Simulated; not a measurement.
# O on a Ta(100) slab cut from the Fm-3m phase: a line through an energy map

How does the energy of O on a Ta(100) slab cut from the Fm-3m phase (3 atoms of substrate and one adsorbate in a 1 × 1 cell) vary with height of O4 above the plane of Ta3, at position of O4 along the diagonal of the surface cell, from above Ta3 = 1.58 Å?

Computed with an electronic-structure code (DFT PBE, scalar-relativistic, plane waves, PAW, unless a step's input says otherwise).

1 further run of the same task is left out (set aside as unsound or not needed).

## (1) The starting structure

It takes space group Cm (No. 8, monoclinic). Conventional cell: a = 4.223 Å, b = 4.223 Å, c = 21.175 Å, α = 90.00°, β = 90.00°, γ = 90.00°. Ta (site symmetry m) is surrounded by 8 Ta at 2.97 to 2.99 Å. Around Ta (site symmetry m) lie 12 Ta at 2.97 to 2.99 Å. Around Ta (site symmetry m) lie 1 O at 2.22 Å. Around O (site symmetry m) lie 1 Ta at 2.22 Å.

Structure file:

```cif
data_structure
_symmetry_space_group_name_H-M 'P 1'
_symmetry_Int_Tables_number 1
_cell_length_a 2.9861
_cell_length_b 2.9861
_cell_length_c 21.1754
_cell_angle_alpha 90.000
_cell_angle_beta 90.000
_cell_angle_gamma 90.000
_cell_volume 188.82
loop_
_atom_site_label
_atom_site_type_symbol
_atom_site_fract_x
_atom_site_fract_y
_atom_site_fract_z
_atom_site_occupancy
Ta1 Ta 0.50000 0.50000 0.18890 1
Ta2 Ta 0.00000 0.00000 0.28750 1
Ta3 Ta 0.50000 0.50000 0.38608 1
O1 O 0.87500 0.87500 0.45975 1
```

This is the geometry of the first run shown, built on a cell relaxed beforehand with the same method.

## (2) The scan

Atoms count from 1 in the order of the input.

O is moved along a line over the surface and along the normal, above a rigid substrate.

The axes are (1) position of O4 along the diagonal of the surface cell, from above Ta3: 8 values from 0.00 to 3.70 Å, periodic; (2) height of O4 above the plane of Ta3: 8 values from 0.61 to 4.11 Å.

Nothing else is relaxed. Points are written as (first, second).

## (3) The run at (1.58 Å, 1.56 Å)

The cell repeats along c, and a dipole correction in the vacuum removes the field between the copies.

File input.yaml:

```yaml
crystal:
  lattice:
    - [2.9861255105, 0.0, 0.0]
    - [0.0, 2.9861255105, 0.0]
    - [0.0, 0.0, 21.1753974621]
  atoms:
    - { symbol: Ta, position: [0.5, 0.5, 0.1888984614] }
    - { symbol: Ta, position: [0.0, 0.0, 0.2874984376] }
    - { symbol: Ta, position: [0.5, 0.5, 0.3860800005] }
    - { symbol: O, position: [0.875, 0.875, 0.4597504004], spin: 2.0 }
basis:
  ecutwfc: 420
kpoints:
  mp_grid: { grid: [9, 9, 1] }
hamiltonian:
  xc: pbe
scf:
  occupations: { method: gaussian, width: 0.1 }
output:
  forces: true
  eigenvalues: true
  populations: true
magnetization:
  spin_polarized: true
efield:
  axis: 3
  dipole_correction: true
  ramp_width: 0.04
```

The run is started by

```bash
> dft run input.yaml --threads 1 --pin off --max-ram 3072MiB --backend cpu --events-out ev --progress --plain --runs-dir out
```

Log, cut to the lines that bear on the results:

```text
Warning: RAYON_NUM_THREADS=1 ignored (pool sized by the plan → 1); use --threads N
[...]
Pseudopotentials: kind: paw
Pseudopotential: Ta, paw, valence charge 13, recommended cutoff 420 eV (normal), Ta.paw
Pseudopotential: O, paw, valence charge 6, recommended cutoff 420 eV (normal), O.paw
Functional definition: PBE
[...]
Crystal: 4 atoms, lattice volume = 188.820 Å³
Basis set: ecut = 420 eV, 3555 PW (Γ), exchange–correlation on 40×40×288 points (8 copies of the dense FFT grid, shifted against one another)
Bands: 29, of which v1, the nominal top of the filled ones, is band 23 counted from 1 (22 counted from 0)
Symmetry: 2 space group operations
k-points: 25 of 81 (time reversal used)
[...]
Starting moments: Σ|m| = 2 μB on 1 of 4 sites
[...]
SCF iter   1: F=—  HF=-30361.773588 eV  |F-HF|=—  |Δ(HF+E_count)|=         —  Δρ=4.76e-2 (↑2.96e-2 ↓4.76e-2)  dr2=2.20e1  dr2_m=1.81e0  M=0.519 μB ∫|m|=0.697 μB  β_m=0.40  ethr=3.10e-3  p=-0.000 e·Å  D=-1.20e-6 V/Å  ΔV_dip=0.00 eV  dr2_dipole=4.02e0  V_vac-E_F(+/−)=6.73/6.73 eV  ⟨swp⟩=7.1 [...]
spin=Collinear: LDOS preconditioning applied to the charge; magnetization (m = ρ↑ − ρ↓) channel mixes plain (no charge-response kernel on spin).
[...]
density mixer auto → msr1: a metal under ldos (density of states about μ 2.01 of a free-electron gas's, 26 screened modes)
[...]
SCF iter  13: F=-30360.642645 eV  HF=-30360.642645 eV  |F-HF|=8.19e-10  |Δ(HF+E_count)|=   6.06e-9  Δρ=5.72e-7 (↑5.72e-7 ↓3.87e-7)  dr2=2.94e-9  dr2_m=8.26e-11  M=0.718 μB ∫|m|=0.730 μB  ethr=3.33e-11  p=-0.165 e·Å  D=-1.58e-1 V/Å  ΔV_dip=3.35 eV  dr2_dipole=6.94e-10  [...]
SCF converged after 13 iterations
Magnetization: 0.7184 μB (22.8592 up, 22.1408 down)
Absolute magnetization: 0.7300 μB (∫|ρ↑−ρ↓|, with the PAW one-centre terms)
Spin contamination: 0.0117 ħ² per cell (⟨S²⟩ above its minimum at these occupations)
Per-site moments (μB) at R_I (Å): [(0.10970558553470285, 1.2249078158455338), (0.10037492638308596, 1.2247947333004379), (0.08698594062192842, 0.9169654122531836), (0.21790398240174347, 0.9169654122531836)]
Free energy (F): -30360.642645 eV
[...]
E sigma→0 (E₀):  -30360.631979 eV
Entropy (-TS):   -0.021333 eV (-5.333 meV/atom)
Fermi energy:    1.683095 eV
Dipole field:    D = -0.158378 V/Å  (p = -0.165265 e·Å, saw-weighted, corrected)
Work function:   Φ+ = 7.8898 eV   Φ− = 4.5360 eV
Levels:          The Fermi level and band energies are counted from a zero that moves with the ramp; work functions are not
[...]
--- Forces (eV/Å), atoms counted from 1 ---
  atom   1  Ta     0.07397329     0.07397329     0.24200419
  atom   2  Ta     0.01407774     0.01407774    -0.79487602
  atom   3  Ta     0.90075006     0.90075006     5.03202449
  atom   4  O     -0.98879504    -0.98879504    -4.47910034
[...]
--- Band table (eV; the first three rows and the last of 50) ---
[...]
--- Löwdin populations: 4 sites ---
  site symbol       q [e]    m [muB]
     0     Ta     12.9495     0.1532
     1     Ta     12.8118     0.1272
     2     Ta     12.2844     0.1843
     3      O      6.5443     0.2447
  spilling = 0.009110 (of n_electrons = 45.000000)
```

It took 36 s on 1 thread of Arm Neoverse V2, shared host; peak memory 0.49 GiB.

This gives work function 7.89 eV (top face), 4.54 eV (bottom face); dipole along +c -0.165 e·Å per cell.

## (4) The run at (1.58 Å, 2.51 Å)

Edit input.yaml of step 3 so:

```diff
@@ -9,3 +9,3 @@
     - { symbol: Ta, position: [0.5, 0.5, 0.3860800005] }
-    - { symbol: O, position: [0.875, 0.875, 0.4597504004], spin: 2.0 }
+    - { symbol: O, position: [0.875, 0.875, 0.504613785], spin: 2.0 }
 basis:
```

The run is started by

```bash
> dft run input.yaml --threads 1 --pin off --max-ram 3072MiB --backend cpu --events-out ev --progress --plain --runs-dir out
```

Log, cut to the lines that bear on the results:

```text
Warning: RAYON_NUM_THREADS=1 ignored (pool sized by the plan → 1); use --threads N
[...]
Pseudopotentials: kind: paw
Pseudopotential: Ta, paw, valence charge 13, recommended cutoff 420 eV (normal), Ta.paw
Pseudopotential: O, paw, valence charge 6, recommended cutoff 420 eV (normal), O.paw
Functional definition: PBE
[...]
Crystal: 4 atoms, lattice volume = 188.820 Å³
Basis set: ecut = 420 eV, 3555 PW (Γ), exchange–correlation on 40×40×288 points (8 copies of the dense FFT grid, shifted against one another)
Bands: 29, of which v1, the nominal top of the filled ones, is band 23 counted from 1 (22 counted from 0)
Symmetry: 2 space group operations
k-points: 25 of 81 (time reversal used)
[...]
Starting moments: Σ|m| = 2 μB on 1 of 4 sites
[...]
Free energy (F): -30357.061830 eV
[...]
E sigma→0 (E₀):  -30357.056547 eV
Entropy (-TS):   -0.010566 eV (-2.641 meV/atom)
Fermi energy:    1.634425 eV
Dipole field:    D = -0.168280 V/Å  (p = -0.175598 e·Å, saw-weighted, corrected)
Work function:   Φ+ = 8.1238 eV   Φ− = 4.5603 eV
Levels:          The Fermi level and band energies are counted from a zero that moves with the ramp; work functions are not
[...]
--- Forces (eV/Å), atoms counted from 1 ---
  atom   1  Ta     0.00054721     0.00054721     0.14976462
  atom   2  Ta    -0.06958196    -0.06958196    -0.46711605
  atom   3  Ta     0.40689953     0.40689953     2.71745065
  atom   4  O     -0.33786781    -0.33786781    -2.40011755
[...]
--- Band table (eV; the first three rows and the last of 50) ---
[...]
--- Löwdin populations: 4 sites ---
  site symbol       q [e]    m [muB]
     0     Ta     12.9541    -0.0232
     1     Ta     12.7834    -0.0120
     2     Ta     12.6067    -0.3177
     3      O      6.2867     1.4081
  spilling = 0.008203 (of n_electrons = 45.000000)
```

It took 35 s on 1 thread of Arm Neoverse V2, shared host; peak memory 0.48 GiB.

From the log: work function 8.12 eV (top face), 4.56 eV (bottom face); dipole along +c -0.176 e·Å per cell.

## (5) The run at (1.58 Å, 2.91 Å)

Edit input.yaml of step 4 so:

```diff
@@ -9,3 +9,3 @@
     - { symbol: Ta, position: [0.5, 0.5, 0.3860800005] }
-    - { symbol: O, position: [0.875, 0.875, 0.504613785], spin: 2.0 }
+    - { symbol: O, position: [0.875, 0.875, 0.5235036311], spin: 2.0 }
 basis:
@@ -22,2 +22,6 @@
   populations: true
+  write_density: true
+  write_potential: true
+  elf: true
+  volumetric_format: npy
 magnetization:
```

The run is started by

```bash
> dft run input.yaml --threads 1 --pin off --max-ram 3072MiB --backend cpu --events-out ev --progress --plain --runs-dir out
```

Log, cut to the lines that bear on the results:

```text
Warning: RAYON_NUM_THREADS=1 ignored (pool sized by the plan → 1); use --threads N
[...]
Pseudopotentials: kind: paw
Pseudopotential: Ta, paw, valence charge 13, recommended cutoff 420 eV (normal), Ta.paw
Pseudopotential: O, paw, valence charge 6, recommended cutoff 420 eV (normal), O.paw
Functional definition: PBE
[...]
Crystal: 4 atoms, lattice volume = 188.820 Å³
Basis set: ecut = 420 eV, 3555 PW (Γ), exchange–correlation on 40×40×288 points (8 copies of the dense FFT grid, shifted against one another)
Bands: 29, of which v1, the nominal top of the filled ones, is band 23 counted from 1 (22 counted from 0)
Symmetry: 2 space group operations
k-points: 25 of 81 (time reversal used)
[...]
Starting moments: Σ|m| = 2 μB on 1 of 4 sites
[...]
SCF iter   1: F=—  HF=-30358.239057 eV  |F-HF|=—  |Δ(HF+E_count)|=         —  Δρ=2.72e-2 (↑2.05e-2 ↓2.72e-2)  dr2=2.05e1  dr2_m=1.88e-1  M=1.137 μB ∫|m|=1.569 μB  β_m=0.69  ethr=3.10e-3  p=-0.000 e·Å  D=-2.75e-6 V/Å  ΔV_dip=0.00 eV  dr2_dipole=3.62e0  V_vac-E_F(+/−)=6.64/6.64 eV  [...]
WARN: The output density's exchange-correlation potential varies sharply where the density is thin. Do not read a vacuum level from v_tot or v_xc, or from such a field of the output density. On a cell that repeats whose density bears no net charge and no dipole along the vacuum's axis use [...]
Per-site moments (μB) at R_I (Å): [(-0.04642367465506466, 1.2249078158455338), (-0.025399556601734173, 1.2247947333004379), (-0.20022864762113143, 1.2247947333004379), (1.6021789060392462, 1.2317767730812499)]
Free energy (F): -30356.282397 eV
[...]
E sigma→0 (E₀):  -30356.275917 eV
Entropy (-TS):   -0.012960 eV (-3.240 meV/atom)
Fermi energy:    1.694808 eV
Dipole field:    D = -0.166873 V/Å  (p = -0.174129 e·Å, saw-weighted, corrected)
Work function:   Φ+ = 8.0532 eV   Φ− = 4.5195 eV
Levels:          The Fermi level and band energies are counted from a zero that moves with the ramp; work functions are not
[...]
--- Forces (eV/Å), atoms counted from 1 ---
  atom   1  Ta    -0.00177289    -0.00177289     0.12721130
  atom   2  Ta    -0.05042491    -0.05042491    -0.32769187
  atom   3  Ta     0.21457831     0.21457831     1.73046322
  atom   4  O     -0.16238093    -0.16238093    -1.52998213
[...]
--- Band table (eV; the first three rows and the last of 50) ---
[...]
--- Löwdin populations: 4 sites ---
  site symbol       q [e]    m [muB]
     0     Ta     12.9485    -0.0730
     1     Ta     12.7780    -0.0385
     2     Ta     12.6984    -0.3529
     3      O      6.2135     1.6357
  spilling = 0.008038 (of n_electrons = 45.000000)
```

Wall time 40 s (1 thread of Arm Neoverse V2, shared host); peak memory 0.48 GiB.

This gives work function 8.05 eV (top face), 4.52 eV (bottom face); dipole along +c -0.174 e·Å per cell.

Site by site:

```csv
atom,moment in the atom's sphere (μB),Löwdin electrons
Ta1,-0.05,12.95
Ta2,-0.03,12.78
Ta3,-0.20,12.70
O4,1.60,6.21
```

The Löwdin counts miss 0.36 of the 45 electrons, which the atomic orbitals do not span, so they are no charges.

Axes a, b and c in the maps are those of this run's conventional cell (a, b, c = 4.223, 4.223, 21.175 Å).

Density in a lattice plane of the grid's cell (edges 4.22 and 21.18 Å, at 0.000 of the third edge), which holds Ta and O.

Ten even steps from '0' (0.00 e/Å³) to '9' (4.18 e/Å³):
```
000000
000000
000000
000000
000000
000000
000000
000000
100004
100005
000000
004940
001410
940004
410001
004940
000300
000000
000000
000000
```
Columns run along the first of these edges and rows up along the second, over one cell in 6 and 20 even steps from the bottom left corner. Atoms in the plane (fractional): Ta at (0.50, 0.19), Ta at (0.00, 0.29), Ta at (0.50, 0.39), O at (0.88, 0.52).

ELF in the same plane.

Ten even steps from '0' (0.00) to '9' (0.85):
```
000000
000000
000000
000000
000000
000000
000000
100001
920059
810079
110012
637372
232623
363536
624242
636263
742724
542124
110001
000000
```
Columns run along the first of these edges and rows up along the second, over one cell in 6 and 20 even steps from the bottom left corner. Atoms in the plane (fractional): Ta at (0.50, 0.19), Ta at (0.00, 0.29), Ta at (0.50, 0.39), O at (0.88, 0.52).

Both are smooth fields of the valence electrons: close to the nuclei they are not physical.

Spin density (up less down) in a lattice plane of the grid's cell (edges 4.22 and 21.18 Å, at 0.000 of the third edge), which holds Ta and O.

Ten even steps from ' ' (-0.04 e/Å³) to '@' (0.57 e/Å³):
```
            
            
            
            
            
            
            
            
::      ..@@
**      ..%%
            
            
            
            
            
            
            
            
            
            
```
Columns run along the first of these edges and rows up along the second, over one cell in 6 and 20 even steps from the bottom left corner. Atoms in the plane (fractional): Ta at (0.50, 0.19), Ta at (0.00, 0.29), Ta at (0.50, 0.39), O at (0.88, 0.52).

The highest ELF values outside the cores: 0.88 beside O, off the lines to its neighbours, 0.6 Å from O; 0.66 between the atoms, 1.7 Å from Ta.

[end of part 1 of 2]
